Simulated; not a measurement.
# ClFGeH3NO: a spread of methods and bases

Aim: run ClFGeH3NO under a spread of inputs, and see what each costs and gives.

Program: an electronic-structure code, Gaussian basis. Level of theory: the settings change from run to run. These are calculated values, not measurements.

## Step 1: The molecule

An earlier PBE0-D4 in a triple-zeta def2 set relaxation fixed the geometry.

SMILES `[NH2][Ge]([OH])([F])[Cl]`, 8 atoms, charge 0, spin multiplicity 1.

Atoms are counted from 1 here; the program's logs count them from 0.

Bond lengths: N1–Ge2 1.791 Å, N1–H6 1.010 Å, N1–H7 1.010 Å, Ge2–O3 1.745 Å, Ge2–F4 1.721 Å, Ge2–Cl5 2.143 Å, O3–H8 0.961 Å. Angles: Ge2–N1–H6 115.2°, Ge2–N1–H7 115.2°, H6–N1–H7 110.5°, N1–Ge2–O3 108.1°, N1–Ge2–F4 106.7°, N1–Ge2–Cl5 118.3°, O3–Ge2–F4 111.3°, O3–Ge2–Cl5 108.4°, F4–Ge2–Cl5 104.0°, Ge2–O3–H8 112.6°.

## Step 2: r2SCAN50/x2c-TZVPPall

Options: charge -1, multiplicity 2, restricted open-shell orbitals, atoms shaken by 0.03 Å.

Input file in.yaml:

```yaml
crystal:
  periodic: [false, false, false]
  atoms:
    - {symbol: N, position_ang: [-0.990820, 0.863393, 0.548806]}
    - {symbol: Ge, position_ang: [0.044281, -0.239562, -0.338547]}
    - {symbol: O, position_ang: [0.754605, -1.365977, 0.815158]}
    - {symbol: F, position_ang: [-0.869539, -1.042614, -1.488389]}
    - {symbol: Cl, position_ang: [1.689110, 0.601828, -1.494468]}
    - {symbol: H, position_ang: [-0.565037, 1.364226, 1.316535]}
    - {symbol: H, position_ang: [-1.588005, 1.455691, -0.045073]}
    - {symbol: H, position_ang: [1.590551, -1.769520, 0.518484]}
basis:
  gaussian: {orbitals: x2c-TZVPPall}
total_charge: -1
magnetization: {spin_polarized: false, initial_magnetization: 1}
hamiltonian: {xc: {name: r2SCAN50}}
output: {forces: true}
```

Command:

```bash
dft run in.yaml --threads 4 --pin off --events-out ev --progress --plain --max-ram 10444MiB
```

Log:

```text
Functional definition: r2SCAN50
  name "r2SCAN50"
  cite "Bursch, Neugebauer, Ehlert & Grimme, J. Chem. Phys. 156, 134105 (2022) doi:10.1063/5.0086040"
  cite "Furness, Kaplan, Ning, Perdew & Sun, J. Phys. Chem. Lett. 11, 8208 (2020) doi:10.1021/acs.jpclett.0c02405"
  cite "Furness, Kaplan, Ning, Perdew & Sun, J. Phys. Chem. Lett. 11, 9248 (2020) doi:10.1021/acs.jpclett.0c03077"
  parent r2scan
  parameter a = 0.5
  parameter k0 = 0.174
  parameter k1 = 0.065
  parameter a1 = 4.9479
  exchange = (1 - a)*r2scan_x(k0 = k0, k1 = k1, a1 = a1) + a*exact_x
  correlation = r2scan_c
1481 factors; their error is unknown
mean field evaluation 1: about -75972.9564 eV, gradient 4.9e1 eV
mean field evaluation 2: about -75970.9294 eV, gradient 5.9e1 eV
mean field evaluation 4: about -75977.2098 eV, gradient 2.1e0 eV
mean field evaluation 8: about -75977.2172 eV, gradient 6.4e-2 eV
mean field evaluation 16: about -75977.6135 eV, gradient 2.0e-3 eV
mean field evaluation 32: about -75977.4130 eV, gradient 2.6e0 eV
mean field -75977.61352090 eV, -2792.1257974170 hartree, gradient 2.3e-5 eV, S^2 0.750000; 4 other end points of the search recorded, 0 dependent functions left out
the calculation of the forces begins
reference -75977.61352849 eV, -2792.1257976958 hartree; 39, 38 occupied and 186, 187 virtual orbitals, 1481 factors
Total energy: -75977.61352849 eV, -2792.1257976958 hartree
Relativity: scalar
Atom 0 at    -0.990820     0.863393     0.548806 Å, force    -2.067256     1.131004     0.644492 eV/Å
Atom 1 at     0.044281    -0.239562    -0.338547 Å, force     1.532002     0.210012     1.185633 eV/Å
Atom 2 at     0.754605    -1.365977     0.815158 Å, force     1.017630    -1.203371     0.367576 eV/Å
Atom 3 at    -0.869539    -1.042614    -1.488389 Å, force    -1.584257    -1.426218    -1.670622 eV/Å
Atom 4 at     1.689110     0.601828    -1.494468 Å, force     1.681477     0.721981    -1.271069 eV/Å
Atom 5 at    -0.565037     1.364226     1.316535 Å, force    -0.034530     0.200088    -0.029571 eV/Å
Atom 6 at    -1.588005     1.455691    -0.045073 Å, force     0.382723    -0.114333     0.555729 eV/Å
Atom 7 at     1.590551    -1.769520     0.518484 Å, force    -0.927788     0.480837     0.217832 eV/Å
Dipole moment:     0.188124    -0.105298    -0.127510 e Å
```

It took 20 s on 4 threads of Arm Neoverse V1, shared host; peak memory 1.2 GiB.

Largest force 2.708 eV/Å.

## Step 3: revPBE/def2-TZVP

Options: D3(BJ) with three-body dispersion, high accuracy.

Input file in.yaml:

```yaml
crystal:
  periodic: [false, false, false]
  atoms:
    - {symbol: N, position_ang: [-1.010254, 0.861159, 0.576138]}
    - {symbol: Ge, position_ang: [0.083836, -0.236758, -0.322080]}
    - {symbol: O, position_ang: [0.774062, -1.365118, 0.816007]}
    - {symbol: F, position_ang: [-0.881260, -1.043063, -1.496292]}
    - {symbol: Cl, position_ang: [1.676578, 0.629414, -1.465344]}
    - {symbol: H, position_ang: [-0.580465, 1.371853, 1.333689]}
    - {symbol: H, position_ang: [-1.564511, 1.479495, 0.001927]}
    - {symbol: H, position_ang: [1.594118, -1.753984, 0.500255]}
basis:
  gaussian: {orbitals: def2-TZVP}
hamiltonian: {xc: {name: revPBE}, dispersion: d3bjatm}
accuracy: high
output: {forces: true}
```

Same command.

Log:

```text
Functional definition: revPBE
  name "revPBE"
  cite "Zhang & Yang, Phys. Rev. Lett. 80, 890 (1998) doi:10.1103/PhysRevLett.80.890"
  cite "Perdew, Burke & Ernzerhof, Phys. Rev. Lett. 77, 3865 (1996) doi:10.1103/PhysRevLett.77.3865"
  parameter kappa = 1.245
  parameter beta = 0.06672455060314922
  exchange = pbe_x(kappa = kappa, mu = beta*pi^2/3)
  correlation = pbe_c(beta = beta)
3317 factors; integrals over basis functions are off by at most 2.1e-8 eV
mean field evaluation 1: about -75325.7902 eV, gradient 1.0e2 eV
mean field evaluation 2: about -75254.2202 eV, gradient 2.0e2 eV
mean field evaluation 4: about -75340.9376 eV, gradient 2.2e1 eV
mean field evaluation 8: about -75341.6996 eV, gradient 6.8e-1 eV
mean field evaluation 16: about -75341.7017 eV, gradient 2.7e-4 eV
mean field -75341.70168182 eV, -2768.7564683674 hartree, gradient 3.4e-8 eV, S^2 0.000000; 0 other end points of the search recorded, 0 dependent functions left out
the calculation of the forces begins
reference -75341.70168585 eV, -2768.7564685154 hartree; 38, 38 occupied and 158, 158 virtual orbitals, 3317 factors
Total energy: -75342.10134642 eV, -2768.7711557705 hartree
Atom 0 at    -1.010254     0.861159     0.576138 Å, force    -0.419862    -0.056438     0.333504 eV/Å
Atom 1 at     0.083836    -0.236758    -0.322080 Å, force     0.255224     0.341001    -0.044151 eV/Å
Atom 2 at     0.774062    -1.365118     0.816007 Å, force    -0.159812    -0.351735     0.825842 eV/Å
Atom 3 at    -0.881260    -1.043063    -1.496292 Å, force    -0.556741    -0.439525    -0.638117 eV/Å
Atom 4 at     1.676578     0.629414    -1.465344 Å, force     0.434890     0.245504    -0.306441 eV/Å
Atom 5 at    -0.580465     1.371853     1.333689 Å, force     0.175151     0.207487     0.267219 eV/Å
Atom 6 at    -1.564511     1.479495     0.001927 Å, force    -0.184000     0.239699    -0.224183 eV/Å
Atom 7 at     1.594118    -1.753984     0.500255 Å, force     0.455150    -0.185993    -0.213673 eV/Å
Dipole moment:     0.131293     0.328411     0.235304 e Å
```

It took 10 s on 4 threads of Arm Neoverse V1, shared host; peak memory 0.86 GiB.

Largest force 0.954 eV/Å, dipole 2.04 D.

## Step 4: HSE06/cc-pVTZ

This run has density fitting with def2-universal-jkfit, finite nuclei.

in.yaml, as its differences from that of step 3:

```diff
@@ -12,5 +12,4 @@
 basis:
-  gaussian: {orbitals: def2-TZVP}
-hamiltonian: {xc: {name: revPBE}, dispersion: d3bjatm}
-accuracy: high
+  gaussian: {orbitals: cc-pVTZ, fitting: {mean_field: def2-universal-jkfit}, nuclear_model: gaussian}
+hamiltonian: {xc: {name: HSE06}}
 output: {forces: true}
```

The command is unchanged.

Log:

```text
Functional definition: HSE06
  name "HSE06"
  cite "Heyd, Scuseria & Ernzerhof, J. Chem. Phys. 118, 8207 (2003) doi:10.1063/1.1564060"
  cite "Krukau, Vydrov, Izmaylov & Scuseria, J. Chem. Phys. 125, 224106 (2006) doi:10.1063/1.2404663"
  cite "Heyd & Scuseria, J. Chem. Phys. 120, 7274 (2004) doi:10.1063/1.1668634"
  cite "Ernzerhof & Perdew, J. Chem. Phys. 109, 3313 (1998) doi:10.1063/1.476928"
  cite "Perdew, Burke & Ernzerhof, Phys. Rev. Lett. 77, 3865 (1996) doi:10.1103/PhysRevLett.77.3865"
  parent pbe
  parameter a = 0.25
  parameter omega = 0.11/bohr
  # The whole range is PBE's own exchange, as in plane waves. The composition of these papers is wPBEh.
  exchange = pbe_x - a*pbe_x_sr(omega) + a*exact_x_sr(omega)
  correlation = pbe_c
679 factors; integrals over basis functions are off by at most 9.0e-1 eV
679 factors; integrals over basis functions are off by at most 1.8e-7 eV
mean field evaluation 1: about -75322.2005 eV, gradient 8.3e1 eV
mean field evaluation 2: about -75298.8522 eV, gradient 1.3e2 eV
mean field evaluation 4: about -75333.0722 eV, gradient 7.8e0 eV
mean field evaluation 8: about -75333.1680 eV, gradient 1.6e-1 eV
mean field evaluation 16: about -75333.1680 eV, gradient 3.3e-5 eV
mean field -75333.16800176 eV, -2768.4428614093 hartree, gradient 3.3e-5 eV, S^2 0.000000; 0 other end points of the search recorded, 0 dependent functions left out
the calculation of the forces begins
reference -75333.16804119 eV, -2768.4428628585 hartree; 38, 38 occupied and 171, 171 virtual orbitals, 679 factors
Total energy: -75333.16804119 eV, -2768.4428628585 hartree
Atom 0 at    -1.010254     0.861159     0.576138 Å, force    -0.000702    -0.038382    -0.000874 eV/Å
Atom 1 at     0.083836    -0.236758    -0.322080 Å, force    -0.087214    -0.068793     0.063813 eV/Å
Atom 2 at     0.774062    -1.365118     0.816007 Å, force     0.020855     0.010462    -0.054998 eV/Å
Atom 3 at    -0.881260    -1.043063    -1.496292 Å, force     0.034838     0.027193     0.040994 eV/Å
Atom 4 at     1.676578     0.629414    -1.465344 Å, force     0.062728     0.035121    -0.048398 eV/Å
Atom 5 at    -0.580465     1.371853     1.333689 Å, force    -0.002645     0.003422    -0.027864 eV/Å
Atom 6 at    -1.564511     1.479495     0.001927 Å, force     0.024563     0.001280     0.011137 eV/Å
Atom 7 at     1.594118    -1.753984     0.500255 Å, force    -0.052423     0.029698     0.016191 eV/Å
Dipole moment:     0.136475     0.339405     0.246072 e Å
```

It took 3.5 s on 4 threads of Arm Neoverse V1, shared host; peak memory 0.67 GiB.

Largest force 0.128 eV/Å, dipole 2.12 D.

## Step 5: B3LYP5/aug-cc-pVDZ

Set apart from the defaults: multiplicity 3, density fitting with def2-universal-jkfit.

in.yaml, as its differences from that of step 4:

```diff
@@ -12,4 +12,4 @@
 basis:
-  gaussian: {orbitals: cc-pVTZ, fitting: {mean_field: def2-universal-jkfit}, nuclear_model: gaussian}
-hamiltonian: {xc: {name: HSE06}}
-output: {forces: true}
+  gaussian: {orbitals: aug-cc-pVDZ, fitting: {mean_field: def2-universal-jkfit}}
+magnetization: {spin_polarized: true, initial_magnetization: 2}
+hamiltonian: {xc: {name: B3LYP5}}
```

The command is unchanged.

Log:

```text
Functional definition: B3LYP5
  name "B3LYP5"
  cite "Stephens, Devlin, Chabalowski & Frisch, J. Phys. Chem. 98, 11623 (1994) doi:10.1021/j100096a001"
  cite "Becke, Phys. Rev. A 38, 3098 (1988) doi:10.1103/PhysRevA.38.3098"
  cite "Lee, Yang & Parr, Phys. Rev. B 37, 785 (1988) doi:10.1103/PhysRevB.37.785"
  cite "Vosko, Wilk & Nusair, Can. J. Phys. 58, 1200 (1980) doi:10.1139/p80-159"
  parameter a0 = 0.2
  parameter ax = 0.72
  parameter ac = 0.81
  exchange = (1 - a0 - ax)*slater_x + ax*b88_x + a0*exact_x
  correlation = (1 - ac)*vwn5_c + ac*lyp_c
679 factors; integrals over basis functions are off by at most 1.8e-1 eV
mean field evaluation 1: about -75315.5252 eV, gradient 6.8e1 eV
mean field evaluation 2: about -75203.1408 eV, gradient 1.6e2 eV
mean field evaluation 4: about -75324.2097 eV, gradient 4.4e1 eV
mean field evaluation 8: about -75334.9515 eV, gradient 6.8e0 eV
mean field evaluation 16: about -75335.3001 eV, gradient 2.6e-2 eV
mean field evaluation 32: about -75335.3001 eV, gradient 1.8e-5 eV
mean field -75335.30013897 eV, -2768.5212160066 hartree, gradient 1.8e-5 eV, S^2 2.006249; 5 other end points of the search recorded, 0 dependent functions left out
reference -75335.30039780 eV, -2768.5212255187 hartree; 39, 37 occupied and 120, 122 virtual orbitals, 679 factors
Total energy: -75335.30039780 eV, -2768.5212255187 hartree
```

Wall time 11 s (4 threads of Arm Neoverse V1, shared host); peak memory 0.54 GiB.

⟨S²⟩ 2.006.

## Step 6: wB97/aug-cc-pVDZ

Options: charge +1, multiplicity 2.

in.yaml, as its differences from that of step 5:

```diff
@@ -12,4 +12,5 @@
 basis:
-  gaussian: {orbitals: aug-cc-pVDZ, fitting: {mean_field: def2-universal-jkfit}}
-magnetization: {spin_polarized: true, initial_magnetization: 2}
-hamiltonian: {xc: {name: B3LYP5}}
+  gaussian: {orbitals: aug-cc-pVDZ}
+total_charge: 1
+magnetization: {spin_polarized: true, initial_magnetization: 1}
+hamiltonian: {xc: {name: wB97}}
```

Launched as before.

Log:

```text
Functional definition: wB97
  name "wB97"
  cite "Chai & Head-Gordon, J. Chem. Phys. 128, 084106 (2008) doi:10.1063/1.2834918"
  cite "Becke, J. Chem. Phys. 107, 8554 (1997) doi:10.1063/1.475007"
  parameter omega = 0.4/bohr
  parameter cx1 = 1.13116
  parameter cx2 = -2.74915
  parameter cx3 = 12.0900
  parameter cx4 = -5.71642
  parameter css1 = -2.55352
  parameter css2 = 11.8926
  parameter css3 = -26.9452
  parameter css4 = 17.0927
  parameter cos1 = 3.99051
  parameter cos2 = -17.0066
  parameter cos3 = 1.07292
  parameter cos4 = 8.88211
  # The coefficients of nought are those of the uniform gas.
  exchange = spin_sum(e_x_unif_sr(omega)*poly(b97_u_x, 1, cx1, cx2, cx3, cx4)) + exact_x_lr(omega)
  correlation = spin_sum(e_c_pw_same_spin*poly(b97_u_same, 1, css1, css2, css3, css4))
      + integral(e_c_pw_opposite_spin*poly(b97_u_opposite, 1, cos1, cos2, cos3, cos4))
1549 factors; their error is unknown
638 factors; integrals over basis functions are off by at most 2.7e-5 eV
mean field evaluation 1: about -75322.5392 eV, gradient 6.7e1 eV
mean field evaluation 2: about -75305.6835 eV, gradient 9.3e1 eV
mean field evaluation 4: about -75339.0340 eV, gradient 5.2e0 eV
mean field evaluation 8: about -75339.5039 eV, gradient 1.2e0 eV
mean field evaluation 16: about -75339.6266 eV, gradient 1.1e-1 eV
mean field -75339.62667224 eV, -2768.6802131717 hartree, gradient 7.3e-5 eV, S^2 0.758471; 0 other end points of the search recorded, 0 dependent functions left out
reference -75339.62665555 eV, -2768.6802125585 hartree; 38, 37 occupied and 121, 122 virtual orbitals, 1549 factors
Total energy: -75339.62665555 eV, -2768.6802125585 hartree
```

It took 12 s on 4 threads of Arm Neoverse V1, shared host; peak memory 0.64 GiB.

⟨S²⟩ 0.758.

(Part 1 of 2 ends here.)
